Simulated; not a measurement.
# H₂ on a NbAl₃(110) slab cut from the I4/mmm phase: a line through a two-coordinate scan, part 2 of 2

Aim: follow the energy of H₂ on a NbAl₃(110) slab cut from the I4/mmm phase (8 atoms of substrate and one adsorbate in a 1 × 1 cell) along one coordinate, height of the H2 axis above the plane of Al7, with the other held at distance H9-H10 = 0.650 Å.

DFT PBE, scalar-relativistic, plane waves, PAW. Earlier steps stand in the parts before.

## (7) Grid point (0.650 Å, 2.05 Å)

input.yaml reads:

```yaml
crystal:
  lattice:
    - [5.1050443413, 0.0, 0.0]
    - [2.1979512366, 4.6076553787, 0.0]
    - [0.0, 0.0, 22.1818333134]
  atoms:
    - { symbol: Al, position: [0.5, 0.0, 0.1803277458] }
    - { symbol: Al, position: [0.0, 0.5, 0.1803277458] }
    - { symbol: Al, position: [0.0, 0.0, 0.2417303512] }
    - { symbol: Nb, position: [0.5, 0.5, 0.2417303512] }
    - { symbol: Al, position: [0.0, 0.5, 0.3077292633] }
    - { symbol: Al, position: [0.5, 0.0, 0.3077292633] }
    - { symbol: Al, position: [0.5, 0.5, 0.3688528896] }
    - { symbol: Nb, position: [0.0, 0.0, 0.3613157757] }
    - { symbol: H, position: [0.1863374775, 0.25, 0.4612708593] }
    - { symbol: H, position: [0.3136625225, 0.25, 0.4612708593] }
basis:
  ecutwfc: 420
kpoints:
  mp_grid: { grid: [6, 6, 1] }
hamiltonian:
  xc: pbe
scf:
  occupations: { method: gaussian, width: 0.1 }
output:
  forces: true
  eigenvalues: true
  write_density: true
  write_potential: true
  elf: true
  volumetric_format: npy
efield:
  axis: 3
  dipole_correction: true
  ramp_width: 0.04
```

Started as:

```console
$ dft run input.yaml --threads 1 --pin off --max-ram 3072MiB --backend cpu --events-out ev --progress --plain --runs-dir out
```

Log:

```text
[... 37 lines left out ...]
SCF 1 converged in 8 iterations: F = -12358.372858 eV  dr2 = 4.97e-8
WARN: The output density's exchange-correlation potential varies sharply where the density is thin. Do not read a vacuum level from v_tot or v_xc, or from such a field of the output density. On a cell that repeats whose density bears no net charge and no dipole along the vacuum's axis use v_es (v_loc + v_h of the components); under efield.dipole_correction with no amplitude use v_es + v_field, which holds any external_charges[].barrier, or the levels of the report's work_function block, which leave it out; under a non-zero efield.amplitude the vacuum is tilted and has no level; on a cell that repeats and bears such a dipole with no correction it is tilted too, and efield.dipole_correction with no amplitude gives each side of its ramp a level where efield: is served; in a cell that repeats whose density bears a net charge (total_charge, or a fill off its count) it is curved and has none; of a slab under crystal.periodic whose density bears no net charge use v_es, which has a level on each side, short of where the two are joined; of another it falls or rises all the way out and has none; of a slab beside external_charges read slab_vacuum_level instead, which it has where they leave it neutral. The grid or the basis barely resolves most such structure, and the values can differ between equally converged runs; as a rule a tighter scf.convergence.dr2_threshold does not remove it. Where the density itself ripples (under the LDA too) a higher basis.ecutwfc lessens it. The files hold the spikes' plane waves up to the density's cutoff. Files: v_tot_of_output_density and the like, and their columns of v_z.tsv (output.write_potential); v_xc_of_output_density and the like, and their columns of v_comp_z.tsv (output.write_potential_components). Measured: with its Gaussian average of σ = 0.25 Å subtracted twice, the exchange-correlation potential is over 0.1 eV at 2 of the grid points where the equally averaged density (valence and model cores) is under 1e-3 e/Å³, and 0.121 eV at the most among them, at an averaged density of 2.4e-7 e/Å³. The input density's (outcome.potential() and, of a run that writes arrays, v_tot and v_xc) is over 0.1 eV, so measured, at 180 points of its own thin density, 0.222 eV at the most. See output.write_potential in the manual, Limitations
SCF converged after 8 iterations
Free energy (F): -12358.372858 eV
Harris-Foulkes:  -12358.372858 eV  (|F-HF|=9.82e-8)
Internal energy: -12358.352100 eV  (E = F + TS)
E sigma→0 (E₀):  -12358.362479 eV
Entropy (-TS):   -0.020758 eV (-2.076 meV/atom)
Fermi energy:    -0.228002 eV
Dipole field:    D = 0.005323 V/Å  (p = 0.015349 e·Å, saw-weighted, corrected)
Work function:   Φ+ = 3.9586 eV   Φ− = 4.0767 eV
Levels:          The Fermi level and band energies are counted from a zero that moves with the ramp; work functions are not
--- Per-component energies (eV) ---
  E_band       = -689.773645
  E_kinetic    = 943.081511
  E_local      = -18639.694980  (includes V_loc(G=0)·N_el)
  E_nonlocal   = 309.329786
  E_hartree    = 8774.572805
  E_xc         = -599.889479
  E_vxc        = -612.481470  (∫ρ·V_xc dr)
  E_paw        = -8953.096015  (= ΣΔE_a)
  E_vpaw       = -239.296153  (= ΣTr[D̂ρ^β])
  E_aug_tail   = -0.003161  (compensation charges beyond the density's cutoff)
  E_efield     = 0.000041  (sawtooth field / dipole correction)
  E_vefield    = 0.145852  (∫n·V_field dr)
  E_ewald      = 5807.347392
  E_smearing   = -0.020758  (= −TS)
  E_closure    = 0.000000  (closes the sum)
  Σ components = -12358.372858   (vs F -12358.372858, Δ=0.00e0)
--- Forces (eV/Å), atoms counted from 1 ---
  atom   1  Al     0.00046545    -0.00083431     0.91413656
  atom   2  Al     0.00012493     0.00176928     0.91468277
  atom   3  Al     0.00042944    -0.00119070    -0.83415876
  atom   4  Nb     0.01951235     0.00827832    -1.06094925
  atom   5  Al    -0.00737712     0.00795483    -0.03506345
  atom   6  Al     0.01231353    -0.00762158    -0.03702986
  atom   7  Al     0.11467995     0.02941680    -0.14143502
  atom   8  Nb     0.09687913     0.07747116     0.02942397
  atom   9  H     -5.12159906    -0.00897308     0.18375506
  atom  10  H      4.88460360    -0.10631649     0.06658375
  max |Σ_I F_I| component: 5.42e-5 eV/Å
--- Band table (eV; the first three rows and the last of 20) ---
  k-point 0: bands = ["-54.8326", "-54.6730", "-31.1243", "-30.8797", "-30.8417", "-30.8274", "-30.7605", "-30.7107", "-9.0346", "-7.6781", "-6.6670", "-4.2929", "-3.9393", "-3.1775", "-2.8559", "-2.3827", "-2.2945", "-1.7915", "-1.5961", "-1.3806", "-1.0337", "-0.8549", "-0.5086", "-0.2281", "0.3585", "1.3255", "1.3795", "1.8930", "2.2469", "2.4968", "2.6975", "2.7999", "3.3115"]
  k-point 1: bands = ["-54.8326", "-54.6730", "-31.1242", "-30.8800", "-30.8462", "-30.8228", "-30.7618", "-30.7111", "-8.8314", "-7.6386", "-6.5201", "-4.9005", "-4.1817", "-3.3764", "-2.7814", "-2.5962", "-2.0707", "-1.8206", "-1.3258", "-1.2608", "-1.0492", "-0.8257", "-0.5211", "-0.2279", "0.2152", "1.2537", "1.4231", "1.7609", "2.0137", "2.1789", "3.0491", "3.2048", "3.4662"]
  k-point 2: bands = ["-54.8325", "-54.6729", "-31.1242", "-30.8807", "-30.8519", "-30.8167", "-30.7646", "-30.7120", "-8.2476", "-7.5665", "-6.2382", "-5.9288", "-4.4369", "-3.7319", "-3.1991", "-2.9566", "-2.0678", "-1.6132", "-1.1656", "-1.0954", "-0.9372", "-0.8323", "-0.4562", "0.0475", "0.4432", "1.0102", "1.3313", "1.5627", "1.9930", "2.3210", "2.8746", "3.4106", "3.5949"]
  k-point 19: bands = ["-54.8326", "-54.6729", "-31.1237", "-30.8825", "-30.8412", "-30.8285", "-30.7615", "-30.7141", "-7.5871", "-7.3680", "-6.6749", "-5.6041", "-5.5164", "-4.0534", "-3.0891", "-2.4924", "-2.3745", "-1.9090", "-1.2242", "-1.0688", "-0.5353", "-0.3763", "-0.0931", "-0.0757", "0.0713", "0.3880", "0.6432", "1.2527", "1.9341", "2.2519", "3.1489", "3.4727", "3.9115"]
```

Wall time 40 s (1 thread of Arm Neoverse V1, shared host); peak memory 0.66 GiB.

From the log: work function 3.96 eV (top face), 4.08 eV (bottom face); dipole along +c 0.015 e·Å per cell.

Plane-averaged electrostatic potential energy of an electron across the slab, counted from the Fermi level:

z (Å), V (eV) and a bar:
```
     0.00       4.08 ##############################
     0.30       4.07 ##############################
     0.59       4.07 ##############################
     0.89       4.06 ##############################
     1.18       4.05 ##############################
     1.77       3.95 ##############################
     2.07       3.81 #############################
     2.37       3.52 #############################
     2.66       2.95 ###########################
     2.96       1.83 #########################
     3.25      -0.32 ####################
     3.55      -2.23 ###############
     3.84      -2.97 #############
     4.14      -3.72 ############
     4.44      -5.04 ########
     5.03      -7.92 ##
     5.32      -8.57 
     5.62      -7.89 ##
     5.92      -6.26 ######
     6.21      -4.81 #########
     6.51      -3.86 ###########
     6.80      -3.68 ############
     7.10      -4.78 #########
     7.39      -7.14 ####
     7.69      -8.64 
     8.28      -7.22 ###
     8.58      -4.39 ##########
     8.87      -1.11 ##################
     9.17       1.33 ########################
     9.46       2.47 ##########################
     9.76       2.79 ###########################
    10.06       1.90 #########################
    10.35       1.83 #########################
    10.65       3.21 ############################
    10.94       3.68 #############################
    11.53       3.92 ##############################
    11.83       3.94 ##############################
    12.13       3.95 ##############################
    12.42       3.96 ##############################
    12.72       3.96 ##############################
    13.01       3.96 ##############################
    13.31       3.96 ##############################
    13.60       3.96 ##############################
    13.90       3.96 ##############################
    14.20       3.96 ##############################
    14.79       3.96 ##############################
    15.08       3.96 ##############################
    15.38       3.96 ##############################
    15.68       3.96 ##############################
    15.97       3.96 ##############################
```

Density in a lattice plane of the grid's cell (edges 5.11 and 22.18 Å, at 0.000 of the third edge), which holds Al and Nb.

Values in e/Å³, 12 rows by 6 columns:
```
0.00 0.00 0.00 0.00 0.00 0.00
0.00 0.00 0.00 0.00 0.00 0.00
0.00 0.00 0.00 0.00 0.00 0.00
0.00 0.00 0.00 0.00 0.00 0.00
0.00 0.00 0.00 0.00 0.00 0.00
0.00 0.00 0.01 0.01 0.00 0.00
0.19 0.06 0.03 0.02 0.03 0.06
3.23 0.53 0.26 0.11 0.26 0.53
0.07 0.19 0.17 0.20 0.17 0.19
0.06 0.08 0.16 0.07 0.16 0.08
0.00 0.00 0.01 0.01 0.01 0.00
0.00 0.00 0.00 0.00 0.00 0.00
```
Columns run along the first of these edges and rows up along the second, over one cell in 6 and 12 even steps from the bottom left corner. Atoms in the plane (fractional): Al at (0.50, 0.18), Al at (0.00, 0.24), Al at (0.50, 0.31), Nb at (0.00, 0.36).

ELF in the same plane.

Values, 12 rows by 6 columns:
```
0.00 0.00 0.00 0.00 0.00 0.00
0.00 0.00 0.00 0.00 0.00 0.00
0.00 0.00 0.00 0.00 0.00 0.00
0.00 0.00 0.00 0.00 0.00 0.00
0.00 0.00 0.00 0.00 0.00 0.00
0.00 0.05 0.51 0.19 0.00 0.00
0.19 0.04 0.05 0.05 0.12 0.05
0.77 0.26 0.71 0.07 0.70 0.25
0.21 0.41 0.47 0.59 0.47 0.41
0.24 0.42 0.58 0.29 0.58 0.42
0.00 0.02 0.14 0.25 0.14 0.02
0.00 0.00 0.00 0.00 0.00 0.00
```
Columns run along the first of these edges and rows up along the second, over one cell in 6 and 12 even steps from the bottom left corner. Atoms in the plane (fractional): Al at (0.50, 0.18), Al at (0.00, 0.24), Al at (0.50, 0.31), Nb at (0.00, 0.36).

Both are smooth fields of the valence electrons: close to the nuclei they are not physical.

The highest ELF values outside the cores: 1.00 beside H, off the lines to its neighbours, 1.1 Å from H; 1.00 outside the outer layer, 1.0 Å from H; 1.00 at H.

## (8) Grid point (0.650 Å, 2.60 Å)

Changes to input.yaml since step 7:

```diff
@@ -14,4 +14,4 @@
     - { symbol: Nb, position: [0.0, 0.0, 0.3613157757] }
-    - { symbol: H, position: [0.1863374775, 0.25, 0.4612708593] }
-    - { symbol: H, position: [0.3136625225, 0.25, 0.4612708593] }
+    - { symbol: H, position: [0.1863374775, 0.25, 0.4860659244] }
+    - { symbol: H, position: [0.3136625225, 0.25, 0.4860659244] }
 basis:
@@ -27,6 +27,2 @@
   eigenvalues: true
-  write_density: true
-  write_potential: true
-  elf: true
-  volumetric_format: npy
 efield:
```

Started as:

```console
$ dft run input.yaml --threads 1 --pin off --max-ram 3072MiB --backend cpu --events-out ev --progress --plain --runs-dir out
```

Log, shortened:

```text
[...]
SCF converged after 8 iterations
Free energy (F): -12358.471558 eV
[...]
E sigma→0 (E₀):  -12358.461580 eV
Entropy (-TS):   -0.019957 eV (-1.996 meV/atom)
Fermi energy:    -0.276707 eV
Dipole field:    D = 0.000136 V/Å  (p = 0.000392 e·Å, saw-weighted, corrected)
Work function:   Φ+ = 4.0759 eV   Φ− = 4.0789 eV
Levels:          The Fermi level and band energies are counted from a zero that moves with the ramp; work functions are not
[...]
--- Forces (eV/Å), atoms counted from 1 ---
  atom   1  Al    -0.00105471    -0.00151896     0.90206745
  atom   2  Al    -0.00151919     0.00021289     0.90231384
  atom   3  Al     0.00064373    -0.00067339    -0.80241807
  atom   4  Nb     0.01161516     0.00588295    -1.04074723
  atom   5  Al     0.00148269    -0.00011395    -0.00206271
  atom   6  Al     0.00422827     0.00196832    -0.00278758
  atom   7  Al     0.04111760     0.00025719    -0.06060704
  atom   8  Nb     0.03008690     0.02849424    -0.01292935
[...]
--- Band table (eV; the first three rows and the last of 20) ---
[...]
```

Run time: 27 s. Hardware: 1 thread of Arm Neoverse V1, shared host; peak memory 0.66 GiB.

Read from this run: work function 4.08 eV.

## (9) The run at (0.650 Å, 3.00 Å)

Changes to input.yaml since step 8:

```diff
@@ -14,4 +14,4 @@
     - { symbol: Nb, position: [0.0, 0.0, 0.3613157757] }
-    - { symbol: H, position: [0.1863374775, 0.25, 0.4860659244] }
-    - { symbol: H, position: [0.3136625225, 0.25, 0.4860659244] }
+    - { symbol: H, position: [0.1863374775, 0.25, 0.5040986989] }
+    - { symbol: H, position: [0.3136625225, 0.25, 0.5040986989] }
 basis:
```

Started as:

```console
$ dft run input.yaml --threads 1 --pin off --max-ram 3072MiB --backend cpu --events-out ev --progress --plain --runs-dir out
```

Log, shortened:

```text
Warning: RAYON_NUM_THREADS=1 ignored (pool sized by the plan → 1); use --threads N
[...]
[... 5 set-up lines as earlier in the session ...]
[...]
Crystal: 10 atoms, lattice volume = 521.767 Å³
Basis set: ecut = 420 eV, 10217 PW (Γ), exchange–correlation on 72×72×300 points (8 copies of the dense FFT grid, shifted against one another)
Bands: 33, of which v1, the nominal top of the filled ones, is band 23 counted from 1 (22 counted from 0)
[... 2 set-up lines as earlier in the session ...]
k-points: 20 of 36 (time reversal used)
[...]
SCF converged after 8 iterations
Free energy (F): -12358.505069 eV
[...]
E sigma→0 (E₀):  -12358.495197 eV
Entropy (-TS):   -0.019744 eV (-1.974 meV/atom)
Fermi energy:    -0.307275 eV
Dipole field:    D = -0.003037 V/Å  (p = -0.008757 e·Å, saw-weighted, corrected)
Work function:   Φ+ = 4.1483 eV   Φ− = 4.0810 eV
Levels:          The Fermi level and band energies are counted from a zero that moves with the ramp; work functions are not
[...]
--- Forces (eV/Å), atoms counted from 1 ---
  atom   1  Al    -0.00073250    -0.00098732     0.89742744
  atom   2  Al    -0.00100571     0.00009511     0.89755038
  atom   3  Al     0.00050578    -0.00044536    -0.79149180
  atom   4  Nb     0.00579801     0.00301281    -1.03082056
  atom   5  Al     0.00152291    -0.00084233     0.00415174
  atom   6  Al     0.00196506     0.00196545     0.00383211
  atom   7  Al     0.01759286    -0.00516831    -0.02530477
  atom   8  Nb     0.01283530     0.01433085    -0.01080210
[...]
--- Band table (eV; the first three rows and the last of 20) ---
[...]
```

Wall time 27 s (1 thread of Arm Neoverse V1, shared host); peak memory 0.66 GiB.

This gives work function 4.15 eV (top face), 4.08 eV (bottom face); dipole along +c -0.009 e·Å per cell.

## (10) Grid point (0.650 Å, 3.60 Å)

Changes to input.yaml since step 9:

```diff
@@ -14,4 +14,4 @@
     - { symbol: Nb, position: [0.0, 0.0, 0.3613157757] }
-    - { symbol: H, position: [0.1863374775, 0.25, 0.5040986989] }
-    - { symbol: H, position: [0.3136625225, 0.25, 0.5040986989] }
+    - { symbol: H, position: [0.1863374775, 0.25, 0.5311478608] }
+    - { symbol: H, position: [0.3136625225, 0.25, 0.5311478608] }
 basis:
```

Started as:

```console
$ dft run input.yaml --threads 1 --pin off --max-ram 3072MiB --backend cpu --events-out ev --progress --plain --runs-dir out
```

Log, shortened:

```text
[...]
SCF converged after 8 iterations
Free energy (F): -12358.522739 eV
[...]
E sigma→0 (E₀):  -12358.512926 eV
Entropy (-TS):   -0.019628 eV (-1.963 meV/atom)
Fermi energy:    -0.335789 eV
Dipole field:    D = -0.005918 V/Å  (p = -0.017065 e·Å, saw-weighted, corrected)
Work function:   Φ+ = 4.2137 eV   Φ− = 4.0825 eV
Levels:          The Fermi level and band energies are counted from a zero that moves with the ramp; work functions are not
[...]
--- Forces (eV/Å), atoms counted from 1 ---
  atom   1  Al    -0.00029207    -0.00036604     0.89491094
  atom   2  Al    -0.00035258     0.00006227     0.89495068
  atom   3  Al     0.00025461    -0.00022384    -0.78553907
  atom   4  Nb     0.00165648     0.00081380    -1.02437388
  atom   5  Al     0.00054589    -0.00049472     0.00619216
  atom   6  Al     0.00069651     0.00078797     0.00610481
  atom   7  Al     0.00468353    -0.00468242    -0.00264863
  atom   8  Nb     0.00374465     0.00542246    -0.00073597
[...]
--- Band table (eV; the first three rows and the last of 20) ---
[...]
```

Wall time 27 s (1 thread of Arm Neoverse V1, shared host); peak memory 0.66 GiB.

Read from this run: work function 4.21 eV (top face), 4.08 eV (bottom face); dipole along +c -0.017 e·Å per cell.

## (11) What came out

The summary covers parts 1 to 2.

| height of the H2 axis above the plane of Al7 (Å) | step | energy (eV) | slope (eV per Å) | work function of the top face (eV) | dipole moment (e·Å) |
| --- | --- | --- | --- | --- | --- |
| 0.45 | 3 | 1.42 | −1.80 | 3.92 | 0.018 |
| 0.77 | 4 | 0.92 | −1.28 | 3.92 | 0.020 |
| 1.09 | 5 | 0.59 | −0.82 | 3.90 | 0.023 |
| 1.41 | – | 0.38 | −0.52 | 3.89 | 0.024 |
| 1.73 | 6 | 0.25 | −0.36 | 3.91 | 0.022 |
| 2.05 | 7 | 0.15 | −0.25 | 3.96 | 0.015 |
| 2.60 | 8 | 0.05 | −0.12 | 4.08 | 0.000 |
| 3.00 | 9 | 0.018 | −0.06 | 4.15 | −0.009 |
| 3.60 | 10 | 0.00 | −0.01 | 4.21 | −0.017 |

Energies count from the lowest point of the line. Rows without a step come from runs not printed here or follow by symmetry. Slopes come from the forces (and the stress, where the cell changes), not from differences of energies.

What this shows: Along this line the energy keeps falling to 3.60 Å, the edge of the range. The highest point computed, at 0.45 Å, lies 1.42 eV above the lowest. This is one cut through a surface in two coordinates; the map's lowest point lies off it. The runs have no spin polarisation; an open-shell atom or a torn bond's fragment regains its moment more than about 2.3 Å from its partners, so points where that holds lie too high, by up to some tenths of an eV; an intact closed-shell molecule is not affected.
